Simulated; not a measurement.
# MgO with one F guest: a guest moving over a lattice plane, part 2 of 4

Aim: map the energy of MgO with one F guest (13 atoms in the cell, cell charge −1) over two coordinates, and find its wells, ridges and stiffness.

DFT PBE, scalar-relativistic, plane waves, PAW.

## 6. The run at (0/12, 4/12) of the map's two axes

input.yaml reads:

```yaml
crystal:
  lattice:
    - [5.633703965, 0.0, 0.0]
    - [0.0, 5.633703965, 0.0]
    - [0.0, 0.0, 5.633703965]
  atoms:
    - { symbol: Mg, position: [0.25, 0.0, 0.5] }
    - { symbol: Mg, position: [0.0, 0.5, 0.25] }
    - { symbol: Mg, position: [0.5, 0.75, 0.0] }
    - { symbol: Mg, position: [0.75, 0.0, 0.5] }
    - { symbol: Mg, position: [0.0, 0.5, 0.75] }
    - { symbol: Mg, position: [0.5, 0.25, 0.0] }
    - { symbol: O, position: [0.25, 0.5, 0.0] }
    - { symbol: O, position: [0.5, 0.0, 0.25] }
    - { symbol: O, position: [0.0, 0.75, 0.5] }
    - { symbol: O, position: [0.75, 0.5, 0.0] }
    - { symbol: O, position: [0.5, 0.0, 0.75] }
    - { symbol: O, position: [0.0, 0.25, 0.5] }
    - { symbol: F, position: [0.8750509442, 0.0, 0.1666666667] }
total_charge: -1
basis:
  ecutwfc: 420
kpoints:
  mp_grid: { grid: [4, 4, 4] }
hamiltonian:
  xc: pbe
  pseudopotentials: { kind: paw, paw: { folder: soft_1 } }
scf:
  occupations: { method: gaussian, width: 0.05 }
output:
  forces: true
  stress: true
  eigenvalues: true
  write_density: true
  write_potential: true
  elf: true
  volumetric_format: npy
```

Run with:

```bash
$ dft run input.yaml --threads 4 --pin off --max-ram 8192MiB --backend cpu --events-out ev --progress --plain --runs-dir out
```

What it wrote:

```text
Warning: RAYON_NUM_THREADS=4 ignored (pool sized by the plan → 4); use --threads N
Engine: dft, aarch64-unknown-linux-gnu
Pseudopotentials: kind: paw
Pseudopotential: Mg, paw, valence charge 10, recommended cutoff 420 eV (normal), <dir>
Pseudopotential: O, paw, valence charge 6, recommended cutoff 420 eV (normal), <dir>
Pseudopotential: F, paw, valence charge 7, recommended cutoff 420 eV (normal), <dir>
Functional definition: PBE
  parameter kappa = 0.804
  parameter beta = 0.06672455060314922
  exchange = pbe_x(kappa = kappa, mu = beta*pi^2/3)
  correlation = pbe_c(beta = beta)
Crystal: 13 atoms, lattice volume = 178.806 Å³
Basis set: ecut = 420 eV, 3431 PW (Γ), exchange–correlation on 80×80×80 points (8 copies of the dense FFT grid, shifted against one another)
Bands: 65, of which v1, the nominal top of the filled ones, is band 52 counted from 1 (51 counted from 0)
Symmetry: 2 space group operations
Space group: Pm (ITA 6), of the structure as read, at distance tolerance 5.6e-5 Å
k-points: 30 of 64 (time reversal used)
Non-local potential: Mg, projectors of the file, l = 0: 3, l = 1: 2, l = 2: 1
Non-local potential: O, projectors of the file, l = 0: 2, l = 1: 2, l = 2: 1
Non-local potential: F, projectors of the file, l = 0: 2, l = 1: 2, l = 2: 1
PAW form: soft (Blöchl's): semilocal exchange-correlation on the pseudo side does not see the compensation charge
PAW one-centre angular grid: Mg, 110 points (default); XC on 64 Gauss nodes
PAW one-centre angular grid: O, 110 points (default); XC on 64 Gauss nodes
PAW one-centre angular grid: F, 110 points (default); XC on 64 Gauss nodes
Initial density: superposition of atomic densities (chi_scale 0.1, normalization cell, long waves kept (reshape's long-wave potential 0.31 eV rms))
Initial wavefunctions: pseudopotential atomic-orbital guess
Functional: x = pbe(κ = 0.804, μ = 0.2195149727645171), c = pbe(β = 0.06672455060314922)
SCF iter   1: F=—  HF=-15775.483176 eV  |F-HF|=—  |Δ(HF+E_count)|=         —  Δρ=2.37e-1  dr2=1.30e2  ethr=3.10e-3  ⟨swp⟩=6.2  Hψ=8306  notcnv=0  defer=21
preconditioner: auto → LDOS  [metal: Δε(μ)=0.012 eV  Ē_g=10.559 eV  σ=0.050 eV  W_gap=0.13  n_scr=32 (ndim 8)  ℏωp=18.4 eV  f_vac=0.051  D(μ)=8.71/eV (n_scr^D=80)  β→1.0]
SCF iter   2: F=—  HF=-15767.534144 eV  |F-HF|=—  |Δ(HF+E_count)|=    7.95e0  Δρ=1.36e-1  dr2=1.13e1  ethr=3.10e-3  ⟨swp⟩=4.0  Hψ=5207  notcnv=0  defer=207
SCF iter   3: F=—  HF=-15765.944246 eV  |F-HF|=—  |Δ(HF+E_count)|=    1.59e0  Δρ=6.65e-2  dr2=5.75e0  ethr=3.10e-3  ⟨swp⟩=4.1  Hψ=4545  notcnv=0  defer=209
SCF iter   4: F=—  HF=-15765.638804 eV  |F-HF|=—  |Δ(HF+E_count)|=   3.05e-1  Δρ=3.43e-2  dr2=1.54e0  ethr=3.10e-3  ⟨swp⟩=2.9  Hψ=3362  notcnv=0  defer=215
SCF iter   5: F=—  HF=-15765.395362 eV  |F-HF|=—  |Δ(HF+E_count)|=   2.43e-1  Δρ=1.68e-2  dr2=4.25e-1  ethr=1.49e-3  ⟨swp⟩=2.0  Hψ=3096  notcnv=0  defer=215
SCF iter   6: F=—  HF=-15765.301314 eV  |F-HF|=—  |Δ(HF+E_count)|=   9.40e-2  Δρ=4.91e-3  dr2=6.57e-2  ethr=4.09e-4  ⟨swp⟩=2.3  Hψ=2581  notcnv=0  defer=215
SCF iter   7: F=—  HF=-15765.290877 eV  |F-HF|=—  |Δ(HF+E_count)|=   1.04e-2  Δρ=2.94e-3  dr2=2.55e-2  ethr=6.32e-5  ⟨swp⟩=2.0  Hψ=2438  notcnv=0  defer=215
SCF iter   8: F=—  HF=-15765.284440 eV  |F-HF|=—  |Δ(HF+E_count)|=   6.44e-3  Δρ=9.25e-4  dr2=1.73e-3  ethr=2.45e-5  ⟨swp⟩=2.0  Hψ=2750  notcnv=0  defer=215
SCF iter   9: F=—  HF=-15765.284273 eV  |F-HF|=—  |Δ(HF+E_count)|=   1.67e-4  Δρ=7.69e-4  dr2=1.00e-3  ethr=1.67e-6  ⟨swp⟩=2.0  Hψ=2903  notcnv=0  defer=215
SCF iter  10: F=—  HF=-15765.284041 eV  |F-HF|=—  |Δ(HF+E_count)|=   2.32e-4  Δρ=7.00e-5  dr2=1.14e-5  ethr=9.63e-7  ⟨swp⟩=2.0  Hψ=2600  notcnv=0  defer=215
SCF iter  11: F=—  HF=-15765.283570 eV  |F-HF|=—  |Δ(HF+E_count)|=   4.71e-4  Δρ=2.75e-5  dr2=1.18e-6  ethr=1.09e-8  ⟨swp⟩=2.0  Hψ=2600  notcnv=0  defer=215
SCF iter  12: F=—  HF=-15765.283572 eV  |F-HF|=—  |Δ(HF+E_count)|=   1.29e-6  Δρ=1.97e-5  dr2=6.06e-7  ethr=1.13e-9  ⟨swp⟩=2.0  Hψ=2545  notcnv=0  defer=215
SCF iter  13: F=-15765.283572 eV  HF=-15765.283572 eV  |F-HF|=5.25e-8  |Δ(HF+E_count)|=   3.20e-8  Δρ=4.27e-6  dr2=1.91e-8  ethr=9.62e-11  ⟨swp⟩=14.2  Hψ=14949  notcnv=0
SCF 1 converged in 13 iterations: F = -15765.283572 eV  dr2 = 1.91e-8
SCF converged after 13 iterations
Free energy (F): -15765.283572 eV
Harris-Foulkes:  -15765.283572 eV  (|F-HF|=5.25e-8)
Internal energy: -15765.283572 eV  (E = F + TS)
E sigma→0 (E₀):  -15765.283572 eV
Fermi energy:    5.392948 eV
--- Per-component energies (eV) ---
  E_band       = -2208.470044
  E_kinetic    = 1658.839373
  E_local      = -14089.810709  (includes V_loc(G=0)·N_el)
  E_nonlocal   = 1571.509210
  E_hartree    = 5056.177116
  E_xc         = -683.667596
  E_vxc        = -875.444120  (∫ρ·V_xc dr)
  E_paw        = -2984.544282  (= ΣΔE_a)
  E_vpaw       = -585.921439  (= ΣTr[D̂ρ^β])
  E_aug_tail   = 0.004443  (compensation charges beyond the density's cutoff)
  E_ewald      = -6293.791126
  E_smearing   = -0.000000  (= −TS)
  E_closure    = -0.000000  (closes the sum)
  E_deformation_potential = -11.962851  (in the stress; not in F)
  Σ components = -15765.283572   (vs F -15765.283572, Δ=0.00e0)
--- Forces (eV/Å), atoms counted from 1 ---
  atom   1  Mg    -0.54884864     0.00000000    -0.72636493
  atom   2  Mg    -0.28212184     0.00000000    -0.18287258
  atom   3  Mg     0.61815270     0.66318527     0.44861701
  atom   4  Mg     0.61646484     0.00000000    -1.23774061
  atom   5  Mg    -0.09969192     0.00000000     0.07387307
  atom   6  Mg     0.61815270    -0.66318527     0.44861701
  atom   7  O      0.24373323     0.00000000    -0.09593675
  atom   8  O     -3.51673995     0.00000000     0.95315142
  atom   9  O      0.48227342    -1.09507711     1.53612542
  atom  10  O     -0.42854829     0.00000000    -0.31786843
  atom  11  O     -0.29115917     0.00000000    -0.21489030
  atom  12  O      0.48227342     1.09507711     1.53612542
  atom  13  F      2.10599802     0.00000000    -2.22078518
  max |Σ_I F_I| component: 6.15e-5 eV/Å
--- Stress (GPa, compression-positive) ---
        1.791672       0.000000      -0.066183
        0.000000      -2.307804       0.000000
       -0.066181       0.000000      -1.016376
  P = ⅓ Tr σ = -0.5108 GPa (-5.108 kbar)
--- Band table (eV; the first three rows and the last of 30) ---
  k-point 0: bands = ["-69.0641", "-69.0579", "-69.0437", "-69.0196", "-68.8398", "-68.5260", "-35.8609", "-35.8487", "-35.8477", "-35.8334", "-35.8246", "-35.8183", "-35.8139", "-35.8038", "-35.7931", "-35.7879", "-35.7392", "-35.7080", "-35.6362", "-35.6077", "-35.5616", "-35.3398", "-35.2831", "-35.2355", "-15.9187", "-12.9133", "-12.5568", "-12.3187", "-12.1548", "-11.8442", "-11.6621", "-0.1493", "-0.0964", "0.4952", "0.5421", "0.5939", "0.7370", "1.4834", "1.5550", "1.8218", "1.8706", "2.1809", "2.2738", "2.2877", "2.5787", "2.6820", "2.9688", "3.1805", "3.2445", "3.4188", "3.7408", "4.5602", "6.2154", "9.7971", "11.0339", "11.1706", "11.2235", "12.4384", "12.5657", "12.6726", "13.1463", "13.3553", "13.4176", "13.4320", "14.3888"]
  k-point 1: bands = ["-69.0641", "-69.0579", "-69.0435", "-69.0198", "-68.8398", "-68.5260", "-35.8608", "-35.8487", "-35.8471", "-35.8337", "-35.8246", "-35.8182", "-35.8140", "-35.8029", "-35.7887", "-35.7828", "-35.7392", "-35.7188", "-35.6362", "-35.6077", "-35.5616", "-35.3398", "-35.2831", "-35.2355", "-15.9166", "-12.8826", "-12.5554", "-12.3236", "-12.1560", "-11.8438", "-11.7059", "-0.1483", "0.0120", "0.5089", "0.5489", "0.6534", "0.9504", "1.4096", "1.5187", "1.8381", "1.8823", "2.1524", "2.3635", "2.3706", "2.5229", "2.6303", "2.6936", "2.9678", "3.1922", "3.2741", "3.7378", "4.5602", "6.8189", "9.3848", "10.8122", "11.0225", "11.2583", "12.1473", "12.7487", "12.8493", "13.3283", "13.3561", "13.6556", "13.6895", "14.4934"]
  k-point 2: bands = ["-69.0641", "-69.0579", "-69.0433", "-69.0200", "-68.8398", "-68.5260", "-35.8608", "-35.8488", "-35.8465", "-35.8340", "-35.8246", "-35.8182", "-35.8142", "-35.8019", "-35.7897", "-35.7662", "-35.7392", "-35.7357", "-35.6362", "-35.6077", "-35.5616", "-35.3398", "-35.2831", "-35.2355", "-15.9145", "-12.8458", "-12.5653", "-12.3198", "-12.1569", "-11.8435", "-11.7533", "-0.1381", "0.0114", "0.4749", "0.5830", "1.1188", "1.2467", "1.3222", "1.5651", "1.6764", "1.8913", "1.9417", "2.1321", "2.2794", "2.4908", "2.5152", "2.6379", "2.9657", "3.1619", "3.2019", "3.7331", "4.5598", "7.7226", "8.5840", "10.6725", "10.8942", "11.3288", "12.0932", "12.4887", "12.8395", "13.3502", "13.9900", "13.9916", "14.2336", "14.3499"]
  k-point 29: bands = ["-69.0611", "-69.0610", "-69.0433", "-69.0200", "-68.8398", "-68.5260", "-35.8564", "-35.8533", "-35.8422", "-35.8328", "-35.8285", "-35.8167", "-35.8017", "-35.7895", "-35.7788", "-35.7783", "-35.7661", "-35.7357", "-35.6362", "-35.6076", "-35.5563", "-35.3400", "-35.2855", "-35.2386", "-15.9057", "-12.6372", "-12.5413", "-12.3512", "-12.1558", "-12.1061", "-11.7718", "0.5366", "0.7787", "0.8602", "0.9073", "1.1047", "1.1463", "1.1820", "1.3942", "1.7081", "1.7280", "1.9434", "2.0064", "2.1457", "2.2113", "2.2814", "2.3166", "2.3638", "2.5372", "3.4784", "3.5230", "4.2437", "9.1008", "10.2247", "10.2700", "10.3004", "10.5207", "11.1138", "11.2648", "12.2674", "14.9415", "15.0204", "15.0669", "15.1092", "15.2103"]
```

Wall time 16 s (4 threads of Arm Neoverse V1, shared host); peak memory 0.64 GiB.

Density in a lattice plane of the grid's cell (edges 5.63 and 5.63 Å, at 0.000 of the third edge), which holds Mg and O and F.

Values in e/Å³, 12 rows by 12 columns:
```
 0.02  0.01  0.01  0.03  0.11  0.31  0.50  0.31  0.10  0.05  0.05  0.04
 0.01  0.01  0.02  0.05  0.28  1.46  3.43  1.46  0.27  0.05  0.02  0.01
 0.02  0.02  0.03  0.08  0.46  3.30  8.17  3.32  0.46  0.08  0.03  0.02
 0.06  0.05  0.06  0.14  0.36  1.57  3.44  1.56  0.36  0.14  0.06  0.05
 0.12  0.12  0.97  5.83  1.14  0.35  0.48  0.35  1.15  5.84  0.97  0.12
 0.14  0.17  5.96 27.21  6.23  0.19  0.17  0.18  6.23 27.21  5.96  0.17
 0.11  0.11  0.96  5.82  1.15  0.36  0.48  0.35  1.14  5.80  0.99  0.13
 0.15  0.07  0.07  0.15  0.38  1.57  3.41  1.57  0.35  0.24  0.42  0.37
 0.55  0.10  0.04  0.09  0.48  3.32  8.21  3.42  0.46  0.62  3.37  3.29
 1.11  0.13  0.03  0.06  0.29  1.46  3.43  1.47  0.32  1.21 10.44 10.30
 0.54  0.08  0.02  0.04  0.11  0.32  0.51  0.31  0.15  0.58  3.32  3.26
 0.11  0.03  0.01  0.03  0.06  0.12  0.15  0.11  0.07  0.13  0.28  0.27
```
Columns run along the first of these edges and rows up along the second, over one cell in 12 and 12 even steps from the bottom left corner. Atoms in the plane (fractional): Mg at (0.25, 0.50), Mg at (0.75, 0.50), O at (0.50, 0.25), O at (0.50, 0.75), F at (0.88, 0.17).

ELF in the same plane.

Values, 12 rows by 12 columns:
```
0.07 0.02 0.01 0.08 0.29 0.54 0.63 0.52 0.18 0.03 0.09 0.14
0.01 0.01 0.03 0.24 0.62 0.81 0.79 0.82 0.58 0.13 0.02 0.01
0.03 0.03 0.03 0.26 0.72 0.77 0.31 0.78 0.72 0.23 0.03 0.02
0.07 0.05 0.02 0.05 0.40 0.83 0.77 0.83 0.39 0.05 0.02 0.04
0.09 0.04 0.23 0.35 0.18 0.35 0.64 0.34 0.18 0.35 0.23 0.04
0.09 0.05 0.32 0.11 0.30 0.04 0.12 0.04 0.31 0.11 0.31 0.04
0.06 0.03 0.23 0.34 0.18 0.37 0.65 0.36 0.17 0.33 0.18 0.03
0.13 0.04 0.02 0.06 0.43 0.83 0.76 0.84 0.28 0.07 0.34 0.38
0.66 0.17 0.03 0.28 0.74 0.77 0.32 0.80 0.32 0.45 0.80 0.79
0.80 0.36 0.03 0.21 0.62 0.80 0.79 0.82 0.15 0.66 0.64 0.63
0.72 0.30 0.03 0.08 0.32 0.55 0.64 0.47 0.08 0.61 0.80 0.79
0.41 0.12 0.01 0.03 0.07 0.09 0.09 0.07 0.04 0.24 0.60 0.60
```
Columns run along the first of these edges and rows up along the second, over one cell in 12 and 12 even steps from the bottom left corner. Atoms in the plane (fractional): Mg at (0.25, 0.50), Mg at (0.75, 0.50), O at (0.50, 0.25), O at (0.50, 0.75), F at (0.88, 0.17).

Both are smooth fields of the valence electrons: close to the nuclei they are not physical.

Maxima of ELF outside the ion cores: 0.84 in the shell around O, 0.7 Å from O; 0.82 in the shell around F, 0.6 Å from F.

## 7. Point (0/12, 6/12) of the map's two axes

input.yaml: that of step 6 with these lines changed.

```diff
@@ -18,3 +18,3 @@
     - { symbol: O, position: [0.0, 0.25, 0.5] }
-    - { symbol: F, position: [0.8750509442, 0.0, 0.1666666667] }
+    - { symbol: F, position: [0.8750509442, 0.0, 0.0] }
 total_charge: -1
```

Run with:

```bash
$ dft run input.yaml --threads 4 --pin off --max-ram 8192MiB --backend cpu --events-out ev --progress --plain --runs-dir out
```

What it wrote (excerpt; [...] marks lines left out):

```text
[...]
SCF converged after 13 iterations
Free energy (F): -15766.041097 eV
[...]
E sigma→0 (E₀):  -15766.041097 eV
Fermi energy:    4.962007 eV
[...]
--- Forces (eV/Å), atoms counted from 1 ---
  atom   1  Mg    -0.25622721     0.00000000     0.00000000
  atom   2  Mg    -0.27044547     0.00000000    -0.50224413
  atom   3  Mg     0.98907856     0.83200221     0.00000000
[...]
  atom   5  Mg    -0.27044547     0.00000000     0.50224413
  atom   6  Mg     0.98907856    -0.83200221     0.00000000
  atom   7  O      0.27111790     0.00000000     0.00000000
  atom   8  O     -1.29332524     0.00000000     0.95016012
[...]
--- Stress (GPa, compression-positive) ---
       -2.283057       0.000000       0.000000
        0.000000      -3.329704       0.000000
        0.000000       0.000000      -3.073766
  P = ⅓ Tr σ = -2.8955 GPa (-28.955 kbar)
--- Band table (eV; the first three rows and the last of 27) ---
[...]
```

Run time: 15 s. Hardware: 4 threads of Arm Neoverse V1, shared host; peak memory 0.61 GiB.

## 8. Grid point (0/12, 3/12) of the map's two axes

input.yaml: that of step 7 with these lines changed.

```diff
@@ -18,3 +18,3 @@
     - { symbol: O, position: [0.0, 0.25, 0.5] }
-    - { symbol: F, position: [0.8750509442, 0.0, 0.0] }
+    - { symbol: F, position: [0.8750509442, 0.0, 0.25] }
 total_charge: -1
```

Run with:

```bash
$ dft run input.yaml --threads 4 --pin off --max-ram 8192MiB --backend cpu --events-out ev --progress --plain --runs-dir out
```

What it wrote (excerpt; [...] marks lines left out):

```text
[...]
SCF converged after 13 iterations
Free energy (F): -15762.729986 eV
[...]
E sigma→0 (E₀):  -15762.729986 eV
Fermi energy:    5.580059 eV
[...]
--- Forces (eV/Å), atoms counted from 1 ---
  atom   1  Mg    -0.78117743     0.00000000    -0.81485674
  atom   2  Mg    -0.20458874     0.00000000     0.21798987
  atom   3  Mg     0.34120253     0.52720355     0.45766770
[...]
  atom   5  Mg     0.01894362     0.00000000    -0.23202431
  atom   6  Mg     0.34120253    -0.52720355     0.45766770
  atom   7  O      0.22063872     0.00000000    -0.01472816
  atom   8  O     -4.04456715     0.00000000     0.17563873
[...]
--- Stress (GPa, compression-positive) ---
        6.283824       0.000000      -1.429872
        0.000000       1.676040       0.000000
       -1.429880       0.000000      10.169511
  P = ⅓ Tr σ = 6.0431 GPa (60.431 kbar)
--- Band table (eV; the first three rows and the last of 30) ---
[...]
```

Wall time 17 s (4 threads of Arm Neoverse V1, shared host); peak memory 0.63 GiB.

## 9. Grid point (5/12, 0/12) of the map's two axes

input.yaml: that of step 8 with these lines changed.

```diff
@@ -18,3 +18,3 @@
     - { symbol: O, position: [0.0, 0.25, 0.5] }
-    - { symbol: F, position: [0.8750509442, 0.0, 0.25] }
+    - { symbol: F, position: [0.8750509442, -0.4166666667, 0.5] }
 total_charge: -1
```

Run with:

```bash
$ dft run input.yaml --threads 4 --pin off --max-ram 8192MiB --backend cpu --events-out ev --progress --plain --runs-dir out
```

What it wrote (excerpt; [...] marks lines left out):

```text
Warning: RAYON_NUM_THREADS=4 ignored (pool sized by the plan → 4); use --threads N
[...]
Pseudopotentials: kind: paw
Pseudopotential: Mg, paw, valence charge 10, recommended cutoff 420 eV (normal), <dir>
Pseudopotential: O, paw, valence charge 6, recommended cutoff 420 eV (normal), <dir>
Pseudopotential: F, paw, valence charge 7, recommended cutoff 420 eV (normal), <dir>
Functional definition: PBE
[...]
Crystal: 13 atoms, lattice volume = 178.806 Å³
[...]
  atom   5  Mg     3.05615537    -3.23698189     7.12464348
  atom   6  Mg    -0.06023105    -0.05243603     0.00000000
  atom   7  O     -0.20290486     0.02388740     0.00000000
  atom   8  O      0.10309075    -0.11290888     0.24209393
[...]
--- Stress (GPa, compression-positive) ---
       14.633342       6.384980       0.000000
        6.384972      26.662817       0.000000
        0.000000       0.000000      16.281610
  P = ⅓ Tr σ = 19.1926 GPa (191.926 kbar)
--- Band table (eV; the first three rows and the last of 30) ---
[...]
```

Run time: 18 s. Hardware: 4 threads of Arm Neoverse V1, shared host; peak memory 0.64 GiB.

## 10. Point (0/12, 5/12) of the map's two axes

input.yaml: that of step 9 with these lines changed.

```diff
@@ -18,3 +18,3 @@
     - { symbol: O, position: [0.0, 0.25, 0.5] }
-    - { symbol: F, position: [0.8750509442, -0.4166666667, 0.5] }
+    - { symbol: F, position: [0.8750509442, 0.0, 0.0833333333] }
 total_charge: -1
```

Run with:

```bash
$ dft run input.yaml --threads 4 --pin off --max-ram 8192MiB --backend cpu --events-out ev --progress --plain --runs-dir out
```

What it wrote (excerpt; [...] marks lines left out):

```text
[...]
SCF converged after 13 iterations
Free energy (F): -15765.883973 eV
[...]
E sigma→0 (E₀):  -15765.883973 eV
Fermi energy:    5.154766 eV
[...]
--- Forces (eV/Å), atoms counted from 1 ---
  atom   1  Mg    -0.33649981     0.00000000    -0.40348645
  atom   2  Mg    -0.30362000     0.00000000    -0.44990218
  atom   3  Mg     0.87948070     0.78242500     0.27854621
[...]
  atom   5  Mg    -0.19714410     0.00000000     0.35518036
  atom   6  Mg     0.87948070    -0.78242500     0.27854621
  atom   7  O      0.26457290     0.00000000    -0.07574500
  atom   8  O     -2.32643550     0.00000000     1.19746191
[...]
--- Stress (GPa, compression-positive) ---
       -1.094881       0.000000      -0.613175
        0.000000      -3.257224       0.000000
       -0.613173       0.000000      -2.923840
  P = ⅓ Tr σ = -2.4253 GPa (-24.253 kbar)
--- Band table (eV; the first three rows and the last of 30) ---
[...]
```

It took 17 s on 4 threads of Arm Neoverse V1, shared host; peak memory 0.63 GiB.

## 11. Grid point (5/12, 6/12) of the map's two axes

input.yaml: that of step 10 with these lines changed.

```diff
@@ -18,3 +18,3 @@
     - { symbol: O, position: [0.0, 0.25, 0.5] }
-    - { symbol: F, position: [0.8750509442, 0.0, 0.0833333333] }
+    - { symbol: F, position: [0.8750509442, -0.4166666667, 0.0] }
 total_charge: -1
```

Run with:

```bash
$ dft run input.yaml --threads 4 --pin off --max-ram 8192MiB --backend cpu --events-out ev --progress --plain --runs-dir out
```

What it wrote (excerpt; [...] marks lines left out):

```text
Warning: RAYON_NUM_THREADS=4 ignored (pool sized by the plan → 4); use --threads N
[...]
Pseudopotentials: kind: paw
Pseudopotential: Mg, paw, valence charge 10, recommended cutoff 420 eV (normal), <dir>
Pseudopotential: O, paw, valence charge 6, recommended cutoff 420 eV (normal), <dir>
Pseudopotential: F, paw, valence charge 7, recommended cutoff 420 eV (normal), <dir>
Functional definition: PBE
[...]
Crystal: 13 atoms, lattice volume = 178.806 Å³
[...]
  atom   5  Mg     4.31984635    -2.20257276    -7.48774035
  atom   6  Mg    -0.42612638    -0.82068891     0.00000000
  atom   7  O      1.20529498    -0.45573920     0.00000000
  atom   8  O      0.00004598    -0.00033850    -0.22814298
[...]
--- Stress (GPa, compression-positive) ---
       92.943598      48.862496       0.000000
       48.862513      38.506970       0.000000
        0.000000       0.000000      16.657288
  P = ⅓ Tr σ = 49.3693 GPa (493.693 kbar)
--- Band table (eV; the first three rows and the last of 30) ---
[...]
```

Run time: 17 s. Hardware: 4 threads of Arm Neoverse V1, shared host; peak memory 0.63 GiB.

## 12. Grid point (5/12, 5/12) of the map's two axes

input.yaml: that of step 11 with these lines changed.

```diff
@@ -18,3 +18,3 @@
     - { symbol: O, position: [0.0, 0.25, 0.5] }
-    - { symbol: F, position: [0.8750509442, -0.4166666667, 0.0] }
+    - { symbol: F, position: [0.8750509442, -0.4166666667, 0.0833333333] }
 total_charge: -1
```

Run with:

```bash
$ dft run input.yaml --threads 4 --pin off --max-ram 8192MiB --backend cpu --events-out ev --progress --plain --runs-dir out
```

What it wrote (excerpt; [...] marks lines left out):

```text
[...]
SCF converged after 12 iterations
Free energy (F): -15736.664431 eV
[...]
E sigma→0 (E₀):  -15736.661862 eV
Entropy (-TS):   -0.005137 eV (-0.395 meV/atom)
Fermi energy:    8.013251 eV
[...]
--- Forces (eV/Å), atoms counted from 1 ---
  atom   1  Mg     0.03534753     0.04011055     0.03178609
  atom   2  Mg    23.07658132   -13.44707786    29.66536274
  atom   3  Mg    -2.17873983     1.57563976    -0.34147922
[...]
  atom   5  Mg     1.58599441    -0.54813643    -3.04429800
  atom   6  Mg    -0.82014420    -1.18873796     0.17088195
  atom   7  O      0.83289124    -0.34791166    -0.30688308
  atom   8  O      0.05453904    -0.16949096    -0.24367403
[...]
--- Stress (GPa, compression-positive) ---
       51.939793       9.997668      38.734774
        9.997743      21.008495       3.020347
       38.734723       3.020263      42.932436
  P = ⅓ Tr σ = 38.6269 GPa (386.269 kbar)
--- Band table (eV; the first three rows and the last of 36) ---
[...]
```

It took 21 s on 4 threads of Arm Neoverse V1, shared host; peak memory 0.67 GiB.

[end of part 2 of 4]
